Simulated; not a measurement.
# ZrS2: response to strain

Aim: deform ZrS2 (equal xx and yy strain of -1 %) and compute stress, forces and field gradients with LAPW, PAW and all-electron datasets made for the crystal.

Program: an electronic-structure code. Level of theory: DFT PBE, scalar-relativistic. These are calculated values, not measurements.

**1. The structure to begin with**

The structure is trigonal, space group P-3m1 (No. 164). The conventional cell has a = 3.630 Å, b = 3.630 Å, c = 5.850 Å, α = 90.00°, β = 90.00°, γ = 120.00°. Zr (site symmetry -3m) has 6 S at 2.55 Å as nearest neighbours. Around S (site symmetry 3m) lie 3 Zr at 2.55 Å.

Structure file:

```cif
data_structure
_symmetry_space_group_name_H-M 'P-3m1'
_symmetry_Int_Tables_number 164
_cell_length_a 3.6300
_cell_length_b 3.6300
_cell_length_c 5.8500
_cell_angle_alpha 90.000
_cell_angle_beta 90.000
_cell_angle_gamma 120.000
_cell_volume 66.76
loop_
_atom_site_label
_atom_site_type_symbol
_atom_site_symmetry_multiplicity
_atom_site_Wyckoff_symbol
_atom_site_fract_x
_atom_site_fract_y
_atom_site_fract_z
_atom_site_occupancy
Zr1 Zr 1 a 0.00000 0.00000 0.00000 1
S1 S 2 d 0.33333 0.66667 0.24920 1
```

The file gives the conventional cell by its symmetry; the runs use the cell typed in the input.

Atoms are numbered in the order of the input: Zr1, S2, S3.

**2. After the deformation**

Space group P-3m1 before, P-3m1 after.

**3. All-electron LAPW**

File input.yaml:

```yaml
crystal:
  lattice:
    - [3.5936990502, 0.0, 0.0]
    - [-1.7968495251, 3.112234671, 0.0]
    - [0.0, 0.0, 5.85]
  atoms:
    - { symbol: Zr, position: [0.0, 0.0, 0.0] }
    - { symbol: S, position: [0.3333333333, 0.6666666667, 0.2492] }
    - { symbol: S, position: [0.6666666667, 0.3333333333, 0.7508] }
kpoints:
  mp_grid: { grid: [10, 10, 5] }
  band_path:
    path:
      - [0.0, 0.0, 0.0]
      - [0.5, 0.0, 0.0]
      - [0.3333333333, 0.3333333333, 0.0]
      - [0.0, 0.0, 0.0]
      - [0.0, 0.0, 0.5]
      - [0.5, 0.0, 0.5]
      - [0.3333333333, 0.3333333333, 0.5]
      - [0.0, 0.0, 0.5]
      - [0.5, 0.0, 0.5]
    npoints: 5
scf:
  occupations: { method: fermi_dirac, width: 0.01 }
hamiltonian:
  xc: pbe
  pseudopotentials: { kind: all_electron, lapw: { basis_error: 0.001 } }
output:
  forces: true
  stress: true
  eigenvalues: true
```

Command:

```sh
dft run input.yaml --threads 1 --pin off --max-ram 4096MiB --backend cpu --events-out ev --progress --plain --runs-dir out
```

Log:

```text
LAPW: plane waves up to 7.666 Å⁻¹, error target 1.0e-3 eV per atom; small_component_spin mean_spin; S in spheres of 1.149 Å, 14 of its electrons in bands, Dirac shells []; Zr in spheres of 1.387 Å, 28 of its electrons in bands, Dirac shells []
Engine: dft
Pseudopotentials: kind: all_electron
Pseudopotential: Zr, LAPW, valence charge 28, Koelling and Harmon's equation, gaussian nucleus
Pseudopotential: S, LAPW, valence charge 14, Koelling and Harmon's equation, gaussian nucleus
Functional definition: PBE
  parameter kappa = 0.804
  parameter beta = 0.06672455060314922
  exchange = pbe_x(kappa = kappa, mu = beta*pi^2/3)
  correlation = pbe_c(beta = beta)
Crystal: 3 atoms, lattice volume = 65.429 Å³
Basis set: ecut = 223.92486788373213 eV, 525 PW (Γ), exchange–correlation at level 2
Bands: 34, of which v1, the nominal top of the filled ones, is band 28 counted from 1 (27 counted from 0)
Symmetry: 12 space group operations
Space group: P-3m1 (ITA 164), of the structure as read, at distance tolerance 4.0e-5 Å
k-points: 58 of 500
Non-local potential: Zr, projectors of the file, none
Non-local potential: S, projectors of the file, none
Initial density: superposition of atomic densities (chi_scale 0.1, normalization cell, long waves kept (reshape's long-wave potential 0.13 eV rms))
Initial wavefunctions: plane waves of lowest kinetic energy (no species holds an atomic orbital)
Functional: x = pbe(κ = 0.804, μ = 0.2195149727645171), c = pbe(β = 0.06672455060314922)
iter 1 solved again at ethr=3.63e-3 eV; its pass at ethr=1.00e-1 eV (dr2=2.04e0 eV) is discarded
SCF iter   1: F=—  HF=-119657.804217 eV  |F-HF|=—  |Δ(HF+E_count)|=         —  Δρ=4.62e-2  dr2=2.04e0  ethr=3.63e-3  ⟨swp⟩=2.0  Hψ=13005  notcnv=0
preconditioner: auto → Resta (q_TF=auto, 2.658 Å⁻¹)  ε∞=4.6  [insulator: Δε(μ)=1.587 eV  Ē_g=9.708 eV  σ=0.010 eV  W_gap=1.00  n_scr=22 (ndim 8)  ℏωp=18.4 eV  f_vac=0.087  D(μ)=0.00/eV (n_scr^D=0)  ε∞_Penn≈4.6]
SCF iter   2: F=—  HF=-119657.126317 eV  |F-HF|=—  |Δ(HF+E_count)|=   6.78e-1  Δρ=1.86e-2  dr2=4.64e-1  ethr=3.63e-3  ⟨swp⟩=2.0  Hψ=6049  notcnv=0
SCF iter   3: F=—  HF=-119657.068136 eV  |F-HF|=—  |Δ(HF+E_count)|=   5.82e-2  Δρ=1.17e-2  dr2=1.38e-1  ethr=8.28e-4  ⟨swp⟩=2.9  Hψ=6297  notcnv=0
iter 4 solved again at ethr=1.41e-5 eV; its pass at ethr=2.46e-4 eV (dr2=7.91e-3 eV) is discarded
SCF iter   4: F=—  HF=-119657.057165 eV  |F-HF|=—  |Δ(HF+E_count)|=         —  Δρ=2.64e-3  dr2=7.87e-3  ethr=1.41e-5  ⟨swp⟩=2.1  Hψ=10493  notcnv=0
the basis was enlarged: its passes take 255.8 KiB over the memory plan, 1 of 1 planned eigensolver slots
SCF iter   5: F=—  HF=-119657.060687 eV  |F-HF|=—  |Δ(HF+E_count)|=   3.52e-3  Δρ=6.53e-4  dr2=3.23e-4  ethr=1.41e-5  ⟨swp⟩=3.0  Hψ=6369  notcnv=0
SCF iter   6: F=—  HF=-119657.061232 eV  |F-HF|=—  |Δ(HF+E_count)|=   5.45e-4  Δρ=1.58e-4  dr2=3.17e-5  ethr=5.78e-7  ⟨swp⟩=3.0  Hψ=6400  notcnv=0
SCF iter   7: F=—  HF=-119657.061284 eV  |F-HF|=—  |Δ(HF+E_count)|=   5.21e-5  Δρ=5.61e-5  dr2=3.54e-6  ethr=5.67e-8  ⟨swp⟩=3.0  Hψ=6311  notcnv=0
SCF iter   8: F=—  HF=-119657.061293 eV  |F-HF|=—  |Δ(HF+E_count)|=   9.11e-6  Δρ=1.82e-5  dr2=4.23e-7  ethr=6.32e-9  ⟨swp⟩=3.0  Hψ=6302  notcnv=0
SCF iter   9: F=-119657.061294 eV  HF=-119657.061294 eV  |F-HF|=1.24e-8  |Δ(HF+E_count)|=   5.67e-7  Δρ=5.16e-6  dr2=2.52e-8  ethr=7.55e-10  ⟨swp⟩=3.0  Hψ=6254  notcnv=0
SCF 1 converged in 9 iterations: F = -119657.061294 eV  dr2 = 2.52e-8
NSCF: frozen V_eff on 41 k-points
SCF converged after 9 iterations
Free energy (F): -119657.061294 eV
Harris-Foulkes:  -119657.061294 eV  (|F-HF|=1.24e-8)
Internal energy: -119657.061294 eV  (E = F + TS)
E sigma→0 (E₀):  -119657.061294 eV
Fermi energy:    9.152983 eV
--- Per-component energies (eV) ---
  E_band       = -6013.967751
  E_kinetic    = 122980.156665
  E_xc         = -4508.130165
  E_electrostatic = -238129.087794  (all electrons and nuclei)
  E_smearing   = -0.000000  (= −TS)
  E_closure    = 0.000000  (closes the sum)
  E_atoms      = -119636.976423  (free atoms, spherical and without spin; not in F)
  Σ components = -119657.061294   (vs F -119657.061294, Δ=0.00e0)
  Basis errors (estimates in eV, not in F): energy 4.8e-4 per atom: plane waves 4.4e-4 (2.5e-4 summed), levels above the bands 1.2e-251, relativity 1.2e-7, radial functions 3.9e-5, core shells 8.7e-7; eigenvalues (radial functions only) 1.3e-6; not estimated: angular momenta, meshes, grids; target (lapw.basis_error) 1.0e-3; muffin-tin radii S 1.149 Å, Zr 1.387 Å
--- Forces (eV/Å), atoms counted from 1 ---
  atom   1  Zr     0.00000000     0.00000000     0.00000000
  atom   2  S      0.00000000    -0.00000000     0.30381383
  atom   3  S      0.00000000     0.00000000    -0.30381383
  max |Σ_I F_I| component: 1.05e-30 eV/Å
--- Stress (GPa, compression-positive) ---
        5.839000       0.000000       0.000000
        0.000000       5.839000      -0.000000
        0.000000      -0.000000       4.198614
  P = ⅓ Tr σ = 5.2922 GPa (52.922 kbar)
--- Band table (eV; the first three rows and the last of 58) ---
  k-point 0: bands = ["-303.0070", "-303.0070", "-303.0031", "-195.7168", "-195.7168", "-160.1765", "-160.1765", "-160.1740", "-160.1571", "-160.1571", "-140.4884", "-140.4884", "-140.4837", "-140.4837", "-140.4837", "-140.4837", "-40.0968", "-18.1999", "-18.0174", "-18.0174", "-4.1608", "-2.5756", "4.0747", "5.9180", "5.9180", "8.6943", "8.6943", "8.7269", "10.3448", "10.3448", "11.0083", "13.7127", "13.7127", "14.6105"]
  k-point 1: bands = ["-303.0070", "-303.0070", "-303.0031", "-195.7168", "-195.7168", "-160.1765", "-160.1765", "-160.1740", "-160.1571", "-160.1571", "-140.4884", "-140.4884", "-140.4837", "-140.4837", "-140.4837", "-140.4837", "-40.0968", "-18.2002", "-18.0174", "-18.0174", "-4.0779", "-2.7143", "4.3778", "5.9326", "5.9326", "8.0819", "8.6403", "8.6403", "10.3314", "10.3314", "11.2611", "13.8537", "13.8537", "14.7265"]
  k-point 2: bands = ["-303.0070", "-303.0070", "-303.0031", "-195.7168", "-195.7168", "-160.1765", "-160.1765", "-160.1740", "-160.1571", "-160.1571", "-140.4884", "-140.4884", "-140.4837", "-140.4837", "-140.4837", "-140.4837", "-40.0967", "-18.2006", "-18.0174", "-18.0174", "-3.8999", "-2.9779", "5.0745", "5.9570", "5.9570", "7.0138", "8.5551", "8.5551", "10.3093", "10.3093", "11.4764", "14.0975", "14.0975", "15.0393"]
  k-point 57: bands = ["-303.0070", "-303.0070", "-303.0031", "-195.7168", "-195.7168", "-160.1765", "-160.1765", "-160.1740", "-160.1571", "-160.1571", "-140.4884", "-140.4884", "-140.4837", "-140.4837", "-140.4837", "-140.4837", "-40.0685", "-18.2705", "-18.2071", "-18.1169", "-2.8311", "-2.6883", "4.9401", "5.0762", "5.7611", "6.4903", "6.8387", "6.9932", "11.0783", "11.4730", "12.0262", "14.0899", "14.8550", "16.8673"]
```

It took 23 s on 1 thread of Arm Neoverse V2, shared host; peak memory 0.4 GiB.

Result: pressure 5.29 GPa; gap 0.77 eV, indirect from Γ–M to L; largest force 0.304 eV/Å.

**4. PAW on the default files**

File input.yaml:

```yaml
crystal:
  lattice:
    - [3.5936990502, 0.0, 0.0]
    - [-1.7968495251, 3.112234671, 0.0]
    - [0.0, 0.0, 5.85]
  atoms:
    - { symbol: Zr, position: [0.0, 0.0, 0.0] }
    - { symbol: S, position: [0.3333333333, 0.6666666667, 0.2492] }
    - { symbol: S, position: [0.6666666667, 0.3333333333, 0.7508] }
kpoints:
  mp_grid: { grid: [10, 10, 5] }
scf:
  occupations: { method: fermi_dirac, width: 0.01 }
hamiltonian:
  xc: pbe
  pseudopotentials: { kind: paw }
output:
  forces: true
  stress: true
  eigenvalues: true
  efg: { contact_densities: true }
```

Command:

```sh
dft run input.yaml --threads 1 --pin off --max-ram 4096MiB --backend cpu --events-out ev --progress --plain --runs-dir out
```

Log:

```text
Zr: output.efg is read without spin–orbit coupling, which moves field gradients at and beside such atoms by some per cent and up to a factor of two; PAW files take it under magnetization.noncollinear and magnetization.spin_orbit
Engine: dft
Pseudopotentials: kind: paw
Pseudopotential: Zr, paw, valence charge 12, recommended cutoff 420 eV (normal)
Pseudopotential: S, paw, valence charge 6, recommended cutoff 420 eV (normal)
Functional definition: PBE
  parameter kappa = 0.804
  parameter beta = 0.06672455060314922
  exchange = pbe_x(kappa = kappa, mu = beta*pi^2/3)
  correlation = pbe_c(beta = beta)
Crystal: 3 atoms, lattice volume = 65.429 Å³
Basis set: ecut = 420 eV, 1279 PW (Γ), exchange–correlation on 50×50×80 points (8 copies of the dense FFT grid, shifted against one another)
Bands: 16, of which v1, the nominal top of the filled ones, is band 12 counted from 1 (11 counted from 0)
Symmetry: 12 space group operations
Space group: P-3m1 (ITA 164), of the structure as read, at distance tolerance 4.0e-5 Å
k-points: 58 of 500
Non-local potential: Zr, projectors of the file, l = 0: 3, l = 1: 2, l = 2: 2, l = 3: 2
Non-local potential: S, projectors of the file, l = 0: 2, l = 1: 2, l = 2: 2
PAW form: soft (Blöchl's): semilocal exchange-correlation on the pseudo side does not see the compensation charge
PAW one-centre angular grid: Zr, 590 points (default); XC on 64 Gauss nodes
PAW one-centre angular grid: S, 110 points (default); XC on 64 Gauss nodes
Initial density: superposition of atomic densities (neutral atoms: chi_scale 0, normalization atom), corrected by the library's trained network
Initial wavefunctions: pseudopotential atomic-orbital guess
Functional: x = pbe(κ = 0.804, μ = 0.2195149727645171), c = pbe(β = 0.06672455060314922)
SCF iter   1: F=—  HF=-5992.561605 eV  |F-HF|=—  |Δ(HF+E_count)|=         —  Δρ=1.36e-3  dr2=1.80e-3  ethr=1.77e-3  ⟨swp⟩=6.1  Hψ=5263  notcnv=0
preconditioner: auto → Resta (q_TF=auto, 2.308 Å⁻¹)  ε∞=6.3  [insulator: Δε(μ)=0.807 eV  Ē_g=7.984 eV  σ=0.010 eV  W_gap=1.00  n_scr=22 (ndim 8)  ℏωp=18.4 eV  f_vac=0.013  D(μ)=0.00/eV (n_scr^D=0)  ε∞_Penn≈6.3]
SCF iter   2: F=—  HF=-5992.560638 eV  |F-HF|=—  |Δ(HF+E_count)|=   9.67e-4  Δρ=6.99e-4  dr2=3.60e-4  ethr=7.50e-6  ⟨swp⟩=2.3  Hψ=2132  notcnv=0
SCF iter   3: F=—  HF=-5992.560842 eV  |F-HF|=—  |Δ(HF+E_count)|=   2.05e-4  Δρ=1.56e-4  dr2=1.33e-5  ethr=1.50e-6  ⟨swp⟩=2.0  Hψ=1493  notcnv=0
SCF iter   4: F=—  HF=-5992.560945 eV  |F-HF|=—  |Δ(HF+E_count)|=   1.03e-4  Δρ=4.53e-5  dr2=1.90e-6  ethr=5.53e-8  ⟨swp⟩=2.1  Hψ=1355  notcnv=0
SCF iter   5: F=—  HF=-5992.560946 eV  |F-HF|=—  |Δ(HF+E_count)|=   1.31e-6  Δρ=1.04e-5  dr2=1.16e-7  ethr=7.91e-9  ⟨swp⟩=2.0  Hψ=1319  notcnv=0
SCF iter   6: F=-5992.560947 eV  HF=-5992.560947 eV  |F-HF|=2.10e-9  |Δ(HF+E_count)|=   1.18e-7  Δρ=3.01e-6  dr2=1.16e-8  ethr=4.17e-10  ⟨swp⟩=4.0  Hψ=3017  notcnv=0
SCF 1 converged in 6 iterations: F = -5992.560947 eV  dr2 = 1.16e-8
SCF converged after 6 iterations
Free energy (F): -5992.560947 eV
Harris-Foulkes:  -5992.560947 eV  (|F-HF|=2.10e-9)
Internal energy: -5992.560947 eV  (E = F + TS)
E sigma→0 (E₀):  -5992.560947 eV
Fermi energy:    8.005383 eV
--- Per-component energies (eV) ---
  E_band       = -153.114819
  E_kinetic    = 549.393222
  E_local      = -1276.099824  (includes V_loc(G=0)·N_el)
  E_nonlocal   = 134.781885
  E_hartree    = 448.212709
  E_xc         = -357.836286
  E_vxc        = -368.273476  (∫ρ·V_xc dr)
  E_paw        = -4153.971540  (= ΣΔE_a)
  E_vpaw       = -89.344121  (= ΣTr[D̂ρ^β])
  E_aug_tail   = 0.000026  (compensation charges beyond the density's cutoff)
  E_ewald      = -1337.041139
  E_smearing   = -0.000000  (= −TS)
  E_closure    = 0.000000  (closes the sum)
  Σ components = -5992.560947   (vs F -5992.560947, Δ=0.00e0)
--- Forces (eV/Å), atoms counted from 1 ---
  atom   1  Zr    -0.00000000     0.00000000     0.00000000
  atom   2  S      0.00000000     0.00000000     0.30163950
  atom   3  S      0.00000000    -0.00000000    -0.30163950
  max |Σ_I F_I| component: 1.85e-17 eV/Å
--- Stress (GPa, compression-positive) ---
        5.815813       0.000000       0.000000
       -0.000000       5.815813      -0.000000
        0.000000      -0.000000       4.178313
  P = ⅓ Tr σ = 5.2700 GPa (52.700 kbar)
--- PAW observables at the nuclei: V_zz in 10²¹ V/m², potentials from the cell's mean, atoms counted from 1 ---
  atom   1  Zr V_zz =    -1.684289   η = 0.0000   by run symmetry: allowed
            electrostatic potential = -5921.134428 V   contact ρ = 490522.899280 e/Å³
  atom   2  S  V_zz =    +0.264161   η = 0.0000   by run symmetry: allowed
            electrostatic potential = -1634.801439 V   contact ρ = 19768.217921 e/Å³
  atom   3  S  V_zz =    +0.264161   η = 0.0000   by run symmetry: allowed
            electrostatic potential = -1634.801439 V   contact ρ = 19768.217921 e/Å³
--- Band table (eV; the first three rows and the last of 58) ---
  k-point 0: bands = ["-41.2455", "-19.3477", "-19.1654", "-19.1654", "-5.3095", "-3.7234", "2.9267", "4.7691", "4.7691", "7.5468", "7.5468", "7.5796", "9.1958", "9.1958", "9.8600", "12.5647"]
  k-point 1: bands = ["-41.2455", "-19.3480", "-19.1654", "-19.1654", "-5.2266", "-3.8621", "3.2300", "4.7837", "4.7837", "6.9341", "7.4928", "7.4928", "9.1824", "9.1824", "10.1134", "12.7057"]
  k-point 2: bands = ["-41.2455", "-19.3484", "-19.1654", "-19.1654", "-5.0487", "-4.1256", "3.9272", "4.8080", "4.8080", "5.8652", "7.4077", "7.4077", "9.1603", "9.1603", "10.3292", "12.9494"]
  k-point 57: bands = ["-41.2172", "-19.4186", "-19.3551", "-19.2647", "-3.9798", "-3.8368", "3.7916", "3.9277", "4.6129", "5.3427", "5.6917", "5.8460", "9.9294", "10.3244", "10.8772", "12.9403"]
```

Wall time 3.7 s (1 thread of Arm Neoverse V2, shared host); peak memory 0.39 GiB.

Result: pressure 5.27 GPa; gap on the k mesh 0.81 eV; largest force 0.302 eV/Å; Vzz Zr1 -1.68 (η = 0.00), S2 0.26 (η = 0.00) (10²¹ V/m²).

(Continued in part 2 of 2.)
